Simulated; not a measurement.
# Re: response to strain

Aim: deform Re (equal xx and yy strain of +3 %) and compute stress, forces and field gradients with LAPW, PAW and all-electron datasets made for the crystal.

Computed with an electronic-structure code (DFT PBE, scalar-relativistic, unless a step's input says otherwise).

**1. The structure to begin with**

Symmetry: Fm-3m, No. 225, cubic system. The conventional cell has a = 3.950 Å, b = 3.950 Å, c = 3.950 Å, α = 90.00°, β = 90.00°, γ = 90.00°. Re (site symmetry m-3m) is surrounded by 12 Re at 2.79 Å.

Structure file:

```cif
data_structure
_symmetry_space_group_name_H-M 'P 1'
_symmetry_Int_Tables_number 1
_cell_length_a 2.7931
_cell_length_b 2.7931
_cell_length_c 2.7931
_cell_angle_alpha 60.000
_cell_angle_beta 60.000
_cell_angle_gamma 60.000
_cell_volume 15.41
loop_
_atom_site_label
_atom_site_type_symbol
_atom_site_fract_x
_atom_site_fract_y
_atom_site_fract_z
_atom_site_occupancy
Re1 Re 0.00000 0.00000 0.00000 1
```

**2. After the deformation**

Space group Fm-3m before, I4/mmm after.

**3. Full-potential LAPW**

Input file input.yaml:

```yaml
crystal:
  lattice:
    - [0.0, 2.03425, 1.975]
    - [2.03425, 0.0, 1.975]
    - [2.03425, 2.03425, 0.0]
  atoms:
    - { symbol: Re, position: [0.0, 0.0, 0.0] }
kpoints:
  mp_grid: { grid: [14, 14, 14] }
  band_path:
    path:
      - [0.0, 0.0, 0.0]
      - [0.0, 0.5, 0.5]
      - [0.25, 0.75, 0.5]
      - [0.0, 0.5, 0.0]
      - [0.0, 0.0, 0.0]
      - [0.5, 0.5, 0.0]
      - [0.3826125, 0.6173875, 0.0]
      - [-0.3826125, 0.3826125, 0.0]
      - [0.0, 0.0, 0.0]
    npoints: 5
scf:
  occupations: { method: fermi_dirac, width: 0.03 }
hamiltonian:
  xc: pbe
  pseudopotentials: { kind: all_electron, lapw: { basis_error: 0.001 } }
output:
  forces: true
  stress: true
  eigenvalues: true
```

Launch:

```console
$ dft run input.yaml --threads 1 --pin off --max-ram 3072MiB --backend cpu --events-out ev --progress --plain --runs-dir out
```

Standard output (excerpt; [...] marks lines left out):

```text
LAPW: plane waves up to 8.212 Å⁻¹, error target 1.0e-3 eV per atom; small_component_spin mean_spin; Re in spheres of 1.418 Å, 39 of its electrons in bands, Dirac shells []
[...]
Pseudopotentials: kind: all_electron
Pseudopotential: Re, LAPW, valence charge 39, Koelling and Harmon's equation, gaussian nucleus
Functional definition: PBE
[...]
Crystal: 1 atoms, lattice volume = 16.346 Å³
Basis set: ecut = 256.93127503595514 eV, 161 PW (Γ), FFT grids on a1, a2, −a2+a3, exchange–correlation at level 2
Bands: 24, of which v1, the nominal top of the filled ones, is band 20 counted from 1 (19 counted from 0)
Symmetry: 16 space group operations
Space group: I4/mmm (ITA 139), of the structure as read, at distance tolerance 2.5e-5 Å
k-points: 244 of 2744
[...]
SCF iter   1: F=—  HF=-454152.987258 eV  |F-HF|=—  |Δ(HF+E_count)|=         —  Δρ=2.96e-2  dr2=7.23e-2  ethr=1.84e-4  ⟨swp⟩=3.0  Hψ=37026  notcnv=0
[...]
the basis was enlarged: its passes take 269.4 KiB over the memory plan, 1 of 1 planned eigensolver slots
[...]
SCF iter   8: F=-454152.774054 eV  HF=-454152.774054 eV  |F-HF|=3.08e-8  |Δ(HF+E_count)|=   1.65e-7  Δρ=2.25e-5  dr2=7.61e-8  ethr=3.28e-9  ⟨swp⟩=2.0  Hψ=17055  notcnv=0
[...]
NSCF: frozen V_eff on 41 k-points
SCF converged after 8 iterations
Free energy (F): -454152.774054 eV
[...]
E sigma→0 (E₀):  -454152.772098 eV
Entropy (-TS):   -0.003911 eV (-3.911 meV/atom)
Fermi energy:    27.584520 eV
[...]
--- Forces (eV/Å), atoms counted from 1 ---
  atom   1  Re    -0.00000000     0.00000000     0.00000000
[...]
--- Stress (GPa, compression-positive) ---
      -26.886230       0.000000      -0.000000
        0.000000     -26.886230      -0.000000
       -0.000000      -0.000000     -22.544213
  P = ⅓ Tr σ = -25.4389 GPa (-254.389 kbar)
--- Band table (eV; the first three rows and the last of 244) ---
  k-point 0: bands = ["-222.3539", "-222.3443", "-222.3324", "-222.3324", "-222.3314", "-52.5278", "-13.9405", "-13.9405", "-13.9352", "-9.7368", "-9.7324", "-9.7324", "-9.7183", "-9.7075", "-9.7075", "-9.7023", "18.1587", "25.8156", "25.8156", "26.1936", "28.4171", "28.9079", "40.5946", "45.3160"]
[...]
```

It took 29 s on 1 thread of Arm Neoverse V1, shared host; peak memory 0.46 GiB.

This run gives: pressure -25.44 GPa; no gap.

**4. Frozen-core PAW**

Input file input.yaml:

```yaml
crystal:
  lattice:
    - [0.0, 2.03425, 1.975]
    - [2.03425, 0.0, 1.975]
    - [2.03425, 2.03425, 0.0]
  atoms:
    - { symbol: Re, position: [0.0, 0.0, 0.0] }
kpoints:
  mp_grid: { grid: [14, 14, 14] }
scf:
  occupations: { method: fermi_dirac, width: 0.03 }
hamiltonian:
  xc: pbe
  pseudopotentials: { kind: paw }
output:
  forces: true
  stress: true
  eigenvalues: true
  efg: { contact_densities: true }
  write_density: true
  write_potential: true
  elf: true
  volumetric_format: npy
```

Launch:

```console
$ dft run input.yaml --threads 1 --pin off --max-ram 3072MiB --backend cpu --events-out ev --progress --plain --runs-dir out
```

Standard output:

```text
Re: output.efg is read without spin–orbit coupling, which moves field gradients at and beside such atoms by some per cent and up to a factor of two; PAW files take it under magnetization.noncollinear and magnetization.spin_orbit
Engine: dft
Pseudopotentials: kind: paw
Pseudopotential: Re, paw, valence charge 15, recommended cutoff 420 eV (normal)
[... 1 set-up line as earlier in the session ...]
  parameter kappa = 0.804
  parameter beta = 0.06672455060314922
  exchange = pbe_x(kappa = kappa, mu = beta*pi^2/3)
  correlation = pbe_c(beta = beta)
Crystal: 1 atoms, lattice volume = 16.346 Å³
Basis set: ecut = 420 eV, 331 PW (Γ), exchange–correlation on 40×40×40 points (8 copies of the dense FFT grid, shifted against one another)
Bands: 12, of which v1, the nominal top of the filled ones, is band 8 counted from 1 (7 counted from 0)
[... 2 set-up lines as earlier in the session ...]
k-points: 244 of 2744
Non-local potential: Re, projectors of the file, l = 0: 3, l = 1: 2, l = 2: 2, l = 3: 1
PAW form: soft (Blöchl's): semilocal exchange-correlation on the pseudo side does not see the compensation charge
PAW one-centre angular grid: Re, 590 points (default); XC on 64 Gauss nodes
Initial density: superposition of atomic densities (neutral atoms: chi_scale 0, normalization atom), corrected by the library's trained network
Initial wavefunctions: pseudopotential atomic-orbital guess
Functional: x = pbe(κ = 0.804, μ = 0.2195149727645171), c = pbe(β = 0.06672455060314922)
SCF iter   1: F=—  HF=-10867.885872 eV  |F-HF|=—  |Δ(HF+E_count)|=         —  Δρ=6.64e-3  dr2=1.80e-3  ethr=1.77e-3  ⟨swp⟩=5.4  Hψ=15775  notcnv=0
preconditioner: auto → none  [metal: Δε(μ)=0.009 eV  Ē_g=10.297 eV  σ=0.030 eV  W_gap=0.07  n_scr=0 (ndim 8)  ℏωp=24.3 eV  f_vac=0.000  D(μ)=1.39/eV (n_scr^D=14)]
SCF iter   2: F=—  HF=-10867.886719 eV  |F-HF|=—  |Δ(HF+E_count)|=   8.47e-4  Δρ=3.29e-3  dr2=3.84e-4  ethr=1.20e-5  ⟨swp⟩=2.0  Hψ=6116  notcnv=0  defer=29
SCF iter   3: F=—  HF=-10867.887023 eV  |F-HF|=—  |Δ(HF+E_count)|=   3.04e-4  Δρ=4.37e-4  dr2=1.51e-5  ethr=2.56e-6  ⟨swp⟩=1.5  Hψ=3366  notcnv=0  defer=29
SCF iter   4: F=—  HF=-10867.887024 eV  |F-HF|=—  |Δ(HF+E_count)|=   1.84e-6  Δρ=6.09e-5  dr2=1.81e-7  ethr=1.01e-7  ⟨swp⟩=2.8  Hψ=4391  notcnv=0  defer=29
iter 5 did not close the SCF: its close was put off for the readings that it lacked (scf_convergence_deferred on its scf_iter line)
SCF iter   5: F=-10867.887024 eV  HF=-10867.887024 eV  |F-HF|=5.91e-8  |Δ(HF+E_count)|=  8.59e-10  Δρ=3.51e-5  dr2=8.40e-8  ethr=1.21e-9  ⟨swp⟩=2.0  Hψ=4695  notcnv=0  defer=29
SCF iter   6: F=-10867.887024 eV  HF=-10867.887024 eV  |F-HF|=3.14e-9  |Δ(HF+E_count)|=   3.53e-8  Δρ=8.58e-6  dr2=4.67e-9  ethr=5.60e-10  ⟨swp⟩=5.6  Hψ=15615  notcnv=0
SCF 1 converged in 6 iterations: F = -10867.887024 eV  dr2 = 4.67e-9
SCF converged after 6 iterations
Free energy (F): -10867.887024 eV
Harris-Foulkes:  -10867.887024 eV  (|F-HF|=3.14e-9)
Internal energy: -10867.883113 eV  (E = F + TS)
E sigma→0 (E₀):  -10867.885069 eV
Entropy (-TS):   -0.003911 eV (-3.911 meV/atom)
Fermi energy:    21.443587 eV
--- Per-component energies (eV) ---
  E_band       = -111.449559
  E_kinetic    = 535.413707
  E_local      = -844.342744  (includes V_loc(G=0)·N_el)
  E_nonlocal   = 48.770154
  E_hartree    = 296.579458
  E_xc         = -401.986223
  E_vxc        = -301.482112  (∫ρ·V_xc dr)
  E_paw        = -8658.701184  (= ΣΔE_a)
  E_vpaw       = -142.965859  (= ΣTr[D̂ρ^β])
  E_aug_tail   = -0.000066  (compensation charges beyond the density's cutoff)
  E_ewald      = -1843.616214
  E_smearing   = -0.003911  (= −TS)
  E_closure    = 0.000000  (closes the sum)
  Σ components = -10867.887024   (vs F -10867.887024, Δ=0.00e0)
--- Forces (eV/Å), atoms counted from 1 ---
  atom   1  Re     0.00000000     0.00000000    -0.00000000
  max |Σ_I F_I| component: 3.70e-32 eV/Å
--- Stress (GPa, compression-positive) ---
      -27.012450       0.000000      -0.000000
        0.000000     -27.012450      -0.000000
       -0.000000      -0.000000     -22.673770
  P = ⅓ Tr σ = -25.5662 GPa (-255.662 kbar)
--- PAW observables at the nuclei: V_zz in 10²¹ V/m², potentials from the cell's mean, atoms counted from 1 ---
  atom   1  Re V_zz =    +2.815975   η = 0.0000   by run symmetry: allowed
            electrostatic potential = -15140.320999 V   contact ρ = 9543502.417570 e/Å³
--- Band table (eV; the first three rows and the last of 244) ---
  k-point 0: bands = ["-58.6673", "-20.0811", "-20.0811", "-20.0757", "12.0199", "19.6747", "19.6747", "20.0527", "22.2756", "22.7662", "34.4586", "39.1799"]
  k-point 1: bands = ["-58.6637", "-20.1234", "-20.0879", "-20.0824", "12.2323", "19.5978", "19.7688", "20.0859", "22.2153", "22.6823", "34.8552", "38.4938"]
  k-point 2: bands = ["-58.6537", "-20.2458", "-20.1069", "-20.0964", "12.8337", "19.3174", "19.9766", "20.2669", "22.1393", "22.5240", "35.8132", "37.0221"]
  k-point 243: bands = ["-58.5650", "-20.8812", "-20.4217", "-20.4217", "15.4996", "16.2400", "24.1900", "24.6423", "25.3486", "25.3486", "32.3544", "32.3544"]
```

Run time: 5 s. Hardware: 1 thread of Arm Neoverse V1, shared host; peak memory 0.38 GiB.

Read from it: pressure -25.57 GPa; no gap; Vzz Re 2.82 (η = 0.00) (10²¹ V/m²).

The fields are shown in the conventional cell of this run's space group, carried over from its grid by interpolation.

Density in a lattice plane of the grid's cell (edges 2.88 and 3.95 Å, at 0.000 of the third edge), which holds Re.

Values in e/Å³, 12 rows by 8 columns:
```
6.54 5.40 1.81 0.48 0.34 0.48 1.81 5.40
3.28 2.29 0.82 0.38 0.31 0.38 0.82 2.29
0.67 0.56 0.39 0.32 0.29 0.32 0.39 0.56
0.28 0.29 0.29 0.30 0.31 0.30 0.29 0.29
0.20 0.21 0.26 0.31 0.34 0.31 0.26 0.21
0.18 0.19 0.25 0.32 0.36 0.32 0.25 0.19
0.20 0.21 0.26 0.31 0.34 0.31 0.26 0.21
0.28 0.29 0.29 0.30 0.31 0.30 0.29 0.29
0.67 0.56 0.39 0.32 0.29 0.32 0.39 0.56
3.28 2.29 0.82 0.38 0.31 0.38 0.82 2.29
6.54 5.40 1.81 0.48 0.34 0.48 1.81 5.40
6.37 6.68 2.52 0.55 0.36 0.55 2.52 6.68
```
Columns run along the first of these edges and rows up along the second, over one cell in 8 and 12 even steps from the bottom left corner. Atoms in the plane (fractional): Re at (0.00, 0.00).

ELF in the same plane.

Ten even steps from '0' (0.19) to '9' (0.73):
```
468985212421258986
999963113431136999
998642123432124689
543211234443211234
000012344444321000
000123444444432100
011234444444443211
112233344444333221
111223333333332211
111223333433332211
111223333333332211
112233344444333221
011234444444443211
000123444444432100
000012344444321000
543211234443211234
998642123432124689
999963113431136999
468985212421258986
037985212421258973
```
Columns run along the first of these edges and rows up along the second, over one cell in 18 and 20 even steps from the bottom left corner. Atoms in the plane (fractional): Re at (0.00, 0.00).

Both are smooth fields of the valence electrons: close to the nuclei they are not physical.

**5. Datasets made for this crystal**

Edit input.yaml of step 4 so:

```diff
@@ -13,3 +13,3 @@
   xc: pbe
-  pseudopotentials: { kind: paw }
+  pseudopotentials: { kind: all_electron, datasets: crystal }
 output:
@@ -19,5 +19 @@
   efg: { contact_densities: true }
-  write_density: true
-  write_potential: true
-  elf: true
-  volumetric_format: npy
```

Launch:

```console
$ dft run input.yaml --threads 1 --pin off --max-ram 3072MiB --backend cpu --events-out ev --progress --plain --runs-dir out
```

Standard output (excerpt; [...] marks lines left out):

```text
[...]
Re: output.efg is read without spin–orbit coupling, which moves field gradients at and beside such atoms by some per cent and up to a factor of two; PAW files take it under magnetization.noncollinear and magnetization.spin_orbit
[...]
[... 1 set-up line as earlier in the session ...]
Pseudopotential: Re, paw, valence charge 29, recommended cutoff 260 eV (normal), Koelling and Harmon's equation, gaussian nucleus
[... 1 set-up line as earlier in the session ...]
[...]
Crystal: 1 atoms, lattice volume = 16.346 Å³
Basis set: ecut = 260 eV, 169 PW (Γ), exchange–correlation on 30×30×32 points (8 copies of the dense FFT grid, shifted against one another)
Bands: 12, of which v1, the nominal top of the filled ones, is band 8 counted from 1 (7 counted from 0)
[... 2 set-up lines as earlier in the session ...]
k-points: 244 of 2744
[...]
Fermi energy:    27.584558 eV
[...]
  The terms above E_closure are by the made datasets' own strengths, without shells solved beside the bands.
--- Forces (eV/Å), atoms counted from 1 ---
  atom   1  Re     0.00000000     0.00000000     0.00000000
[...]
--- Stress (GPa, compression-positive) ---
      -26.888817       0.000000      -0.000000
        0.000000     -26.888817      -0.000000
       -0.000000      -0.000000     -22.546521
  P = ⅓ Tr σ = -25.4414 GPa (-254.414 kbar)
  It holds what live shells' own plane waves past their cutoff add
--- PAW observables at the nuclei: V_zz in 10²¹ V/m², potentials from the cell's mean, atoms counted from 1 ---
  atom   1  Re V_zz =    +2.772075   η = 0.0000   by run symmetry: allowed
            electrostatic potential = -15140.335376 V   contact ρ = 9538608.902457 e/Å³
--- Band table (eV; the first three rows and the last of 244) ---
  k-point 0: bands = ["-52.5277", "-13.9406", "-13.9406", "-13.9350", "18.1587", "25.8156", "25.8156", "26.1934", "28.4171", "28.9081"]
[...]
```

Wall time 23 s (1 thread of Arm Neoverse V1, shared host); peak memory 0.67 GiB.

Result: pressure -25.44 GPa; no gap; Vzz Re 2.77 (η = 0.00) (10²¹ V/m²).

**6. Stress and forces compared**

Stress (GPa, compression positive):

| method | xx | yy | zz | yz | xz | xy |
| --- | --- | --- | --- | --- | --- | --- |
| LAPW | -26.89 | -26.89 | -22.54 | 0.00 | 0.00 | 0.00 |
| PAW | -27.01 | -27.01 | -22.67 | 0.00 | 0.00 | 0.00 |
| crystal datasets | -26.89 | -26.89 | -22.55 | 0.00 | 0.00 | 0.00 |

```
          method  pressure (GPa)  Vzz Re (10²¹ V/m²)  SCF cycles, all passes
            LAPW          -25.44                   –                       8
             PAW          -25.57                2.82                       6
crystal datasets          -25.44                2.77                       7
```

**7. What came out**

```
                                 quantity                                                 value
                                 pressure  LAPW -25.44, PAW -25.57, crystal datasets -25.44 GPa
largest shear or deviatoric stress (LAPW)                                              2.89 GPa
```

**Reading.** The largest part of the stress beyond the pressure is 2.89 GPa in size, in the zz component. No run of the undeformed cell stands beside it, so the pressure holds what the given cell had before the change. PAW: stress within 0.13 GPa of LAPW. Crystal datasets: stress within 0.01 GPa of LAPW. Spin-orbit coupling is left out, though the cell holds Re; in elements this heavy it can shift bands and gaps by tenths of an eV.
